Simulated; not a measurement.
# HgTe (Cmcm): convergence test of the plane-wave cutoff from a Python script

A script is to give a convergence test of the plane-wave cutoff; the system is HgTe (Cmcm).

All numbers are computed with the Python package of the program. Level of theory: DFT r2SCAN, plane waves, PAW.

### Step 1. The structure

The structure is orthorhombic, space group Cmcm (No. 63). Conventional cell: a = 5.985 Å, b = 6.934 Å, c = 5.798 Å, α = 90.00°, β = 90.00°, γ = 90.00°. Hg (site symmetry m2m) is surrounded by 5 Te at 3.02 to 3.06 Å. Te (site symmetry m2m) has 5 Hg at 3.02 to 3.06 Å as nearest neighbours.

The script holds or builds the structure itself.

### Step 2. The script

ecut_hgte.py

```python
"""Convergence of HgTe with the plane-wave cutoff."""

import dft as az
import matplotlib.pyplot as plt


def main() -> None:
    lattice = az.Lattice.of(
        (2.992518, -3.466929, 0.0),
        (2.992518, 3.466929, 0.0),
        (0.0, 0.0, 5.798157),
    )
    sites = [
        ("Hg", (0.34305, 0.65695, 0.75)),
        ("Hg", (0.65695, 0.34305, 0.25)),
        ("Te", (0.784809, 0.215191, 0.75)),
        ("Te", (0.215191, 0.784809, 0.25)),
    ]
    crystal = az.Crystal(lattice=lattice)
    for symbol, position in sites:
        crystal = crystal.atom(symbol, position)

    model = (
        crystal.calculation()
        .functional("r2scan")
        .kpoints(6, 6, 4, center="gamma")
        .occupations("Marzari-Vanderbilt")
    )

    rows = []
    for value in [250, 350, 450, 550, 650]:
        summary = model.basis(value).run(threads=1, pin="off").report
        rows.append((value, summary["free_energy_ev"] / len(summary["lattice"]["sites"]), summary["n_iterations"], summary["n_pw"]))

    print(" cutoff (eV)   F/atom (eV)    iterations   plane waves")
    for row in rows:
        print(f"{str(row[0]):>12s}  {row[1]:12.5f}  {row[2]:12d}  {row[3]:12d}")

    # the last row is the reference
    for row in rows[:-1]:
        shift = 1000 * (row[1] - rows[-1][1])
        print(f"{row[0]}: {shift:+.2f} meV/atom" + ("  (within 1 meV)" if abs(shift) < 1 else ""))
    plt.figure(figsize=(4.5, 3))
    plt.plot([str(row[0]) for row in rows], [1000 * (row[1] - rows[-1][1]) for row in rows], "o-")
    plt.xlabel("cutoff (eV)")
    plt.ylabel("F - F(last) (meV/atom)")
    plt.tight_layout()
    plt.savefig("ecut.png", dpi=100)


if __name__ == "__main__":
    main()
```

### Step 3. The calls as engine input

The engine receives this input (first run):

```yaml
crystal:
  lattice:
    - [2.992518, -3.466929, 0.0]
    - [2.992518, 3.466929, 0.0]
    - [0.0, 0.0, 5.798157]
  atoms:
    - { symbol: Hg, position: [0.34305, 0.65695, 0.75] }
    - { symbol: Hg, position: [0.65695, 0.34305, 0.25] }
    - { symbol: Te, position: [0.784809, 0.215191, 0.75] }
    - { symbol: Te, position: [0.215191, 0.784809, 0.25] }
basis:
  ecutwfc: 250.0
kpoints:
  mp_grid:
    grid: [6, 6, 4]
    shift: [0.0, 0.0, 0.0]
hamiltonian:
  xc: r2scan
scf:
  occupations:
    method: cold
```

### Step 4. Launch

The run is started by

```console
python ecut_hgte.py
```

Standard output:

```text
DeckWarning: basis.ecutwfc = 250 eV is below the records' recommended 500 eV, and the density's cutoff is lower with it unless basis.ecutrho_ratio is high enough to keep the records' density cutoff: compare with a run at a higher cutoff
DeckWarning: basis.ecutwfc = 350 eV is below the records' recommended 500 eV, and the density's cutoff is lower with it unless basis.ecutrho_ratio is high enough to keep the records' density cutoff: compare with a run at a higher cutoff
DeckWarning: basis.ecutwfc = 450 eV is below the records' recommended 500 eV, and the density's cutoff is lower with it unless basis.ecutrho_ratio is high enough to keep the records' density cutoff: compare with a run at a higher cutoff
 cutoff (eV)   F/atom (eV)    iterations   plane waves
         250  -10410.17171             7          1077
         350  -10411.34584             7          1767
         450  -10411.35230             7          2577
         550  -10411.35469             7          3521
         650  -10411.35515             7          4551
250: +1183.44 meV/atom
350: +9.31 meV/atom
450: +2.85 meV/atom
550: +0.46 meV/atom  (within 1 meV)
```

(Warnings from the package without file and line.)

It took 77 s on 1 thread of Arm Neoverse V2, shared host; peak memory 0.92 GiB.

### Step 5. Inputs of later runs

The engine's inputs for some of the other runs:

Run 2, against run 1:

```diff
@@ -12 +12 @@
-  ecutwfc: 250.0
+  ecutwfc: 350.0
```

Run 4, against run 1:

```diff
@@ -12 +12 @@
-  ecutwfc: 250.0
+  ecutwfc: 550.0
```

Run 5, against run 1:

```diff
@@ -12 +12 @@
-  ecutwfc: 250.0
+  ecutwfc: 650.0
```

### Step 6. The engine's runs

The 5 runs, in the order started:

```
run  cutoff (eV)  energy from run 5 (meV/atom)  SCF cycles  CPU time (s)
  1          250                       1183.44           7           6.2
  2          350                          9.31           7            10
  3          450                          2.85           7            15
  4          550                          0.46           7            20
  5          650                          0.00           7            23
```

Energies are free energies F = E - TS of the smeared occupations. 

### Step 7. Summary of results

| quantity | value |
| --- | --- |
| runs compared | 5 |
| last run but one, from the last | +0.46 meV/atom |
| within 5 meV/atom of the last run from | 450 |

**Reading.** Runs 1, 2, 3: each has a cutoff under the recommended one, so what rests on them isn't a property of the system. From 550 eV on it stays within 1 meV an atom of the value at 650 eV; the first row (250 eV) is off by 1183.4 meV and the last but one by 0.46 meV. The energy falls steadily, as expected when plane waves are added. The last run costs about 3.8 times the first. What to keep in mind:
- The mesh is modest for a metal, so energies can be off by several to tens of meV an atom and pressures by half a GPa or more; differences at equal mesh fare better.
- Spin-orbit coupling, which matters for elements this heavy, is left out.
- This cell is a computed structure, which may not be the phase found in nature.
- Shifts are counted from the last row, which is itself no proven limit.
